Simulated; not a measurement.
Geometry optimisation, DFT PBE-D3(BJ), scalar-relativistic, plane waves, PAW.

input.yaml

```yaml
crystal:
  lattice:
    - [7.48, 0.0, 0.0]
    - [0.0, 7.48, 0.0]
    - [0.0, 0.0, 18.61]
  atoms:
    - { symbol: Rb, position: [0.0, 0.0, 0.0537346] }
    - { symbol: Cl, position: [0.25, 0.25, 0.1542182] }
    - { symbol: Rb, position: [0.0, 0.0, 0.2547018] }
    - { symbol: Cl, position: [0.25, 0.25, 0.3551854] }
    - { symbol: Rb, position: [0.0, 0.5, 0.0537346] }
    - { symbol: Cl, position: [0.25, 0.75, 0.1542182] }
    - { symbol: Rb, position: [0.0, 0.5, 0.2547018] }
    - { symbol: Cl, position: [0.25, 0.75, 0.3551854] }
    - { symbol: Rb, position: [0.5, 0.0, 0.0537346] }
    - { symbol: Cl, position: [0.75, 0.25, 0.1542182] }
    - { symbol: Rb, position: [0.5, 0.0, 0.2547018] }
    - { symbol: Cl, position: [0.75, 0.25, 0.3551854] }
    - { symbol: Rb, position: [0.5, 0.5, 0.0537346] }
    - { symbol: Cl, position: [0.75, 0.75, 0.1542182] }
    - { symbol: Rb, position: [0.5, 0.5, 0.2547018] }
    - { symbol: Cl, position: [0.75, 0.75, 0.3551854] }
    - { symbol: C, position: [0.0084404, 0.7565796, 0.3852767] }
    - { symbol: H, position: [0.1151995, 0.7010855, 0.4175175] }
    - { symbol: H, position: [-0.0983187, 0.8120738, 0.4175175] }
basis:
  ecutwfc: 420.0
kpoints:
  mp_grid: { grid: [2, 2, 1] }
hamiltonian:
  xc: pbe
  dispersion: d3bj
scf:
  occupations: { method: fermi_dirac, width: 0.02 }
  lower_state_search: "off"
relax:
  f_tol: 0.03
  max_steps: 60
  adjacent_minimum: "off"
  constraints: [{ sites: [0, 4, 8, 12] }]
```

Launched with:

```bash
$ dft run input.yaml --threads 2 --pin off --max-ram 5120MiB --backend cpu --events-out ev --progress --plain --runs-dir out
```

Q: Where does it end, and by what steps?

A: The forces met the threshold. Limits of this set-up: coarse k mesh, thin slab, slab without dipole correction, a typed lattice constant that wasn't relaxed here. After 11 steps the energy has fallen by 6.020 eV; H19 moved furthest, 1.29 Å. Parted: Cl16–C17 (2.01 → 2.88 Å).

```
step  energy less start (eV)  largest force component (eV/Å)  accepted
   0                  0.0000                           3.499       yes
   1                 -2.3990                           2.901       yes
   2                 -3.9844                           2.074       yes
   3                 -4.8792                           1.528       yes
   4                 -5.3836                           1.025       yes
   5                 -5.7094                           0.714       yes
   6                 -5.9214                           0.668       yes
   7                 -5.9898                           0.801       yes
   8                 -6.0113                           0.416       yes
   9                 -6.0144                           0.111       yes
  10                 -6.0097                           0.114        no
  11                 -6.0196                           0.011       yes
```

```xyz
19
Lattice="7.4800 0.0000 0.0000 0.0000 7.4800 0.0000 0.0000 0.0000 18.6100" Properties=species:S:1:pos:R:3
Rb 0.000 0.000 1.000
Cl 1.867 1.870 2.587
Rb -0.073 -0.103 5.307
Cl 1.808 1.873 6.620
Rb 0.000 3.740 1.000
Cl 1.857 5.609 2.732
Rb -0.080 3.824 5.275
Cl 2.145 5.603 7.192
Rb 3.740 0.000 1.000
Cl 5.608 1.870 2.591
Rb 3.698 0.032 5.091
Cl 5.557 1.867 6.577
Rb 3.740 3.740 1.000
Cl 5.607 5.610 2.665
Rb 3.699 3.700 5.083
Cl 5.337 5.601 6.900
C 0.556 5.567 7.899
H 0.313 4.607 8.352
H 0.299 6.490 8.415
```

Whether the end is a true minimum wasn't checked by a vibrational analysis.

The run took 66 s on 2 threads of Intel(R) Xeon(R) 6975P-C (Granite Rapids) (shared host), peak memory 1.5 GiB.
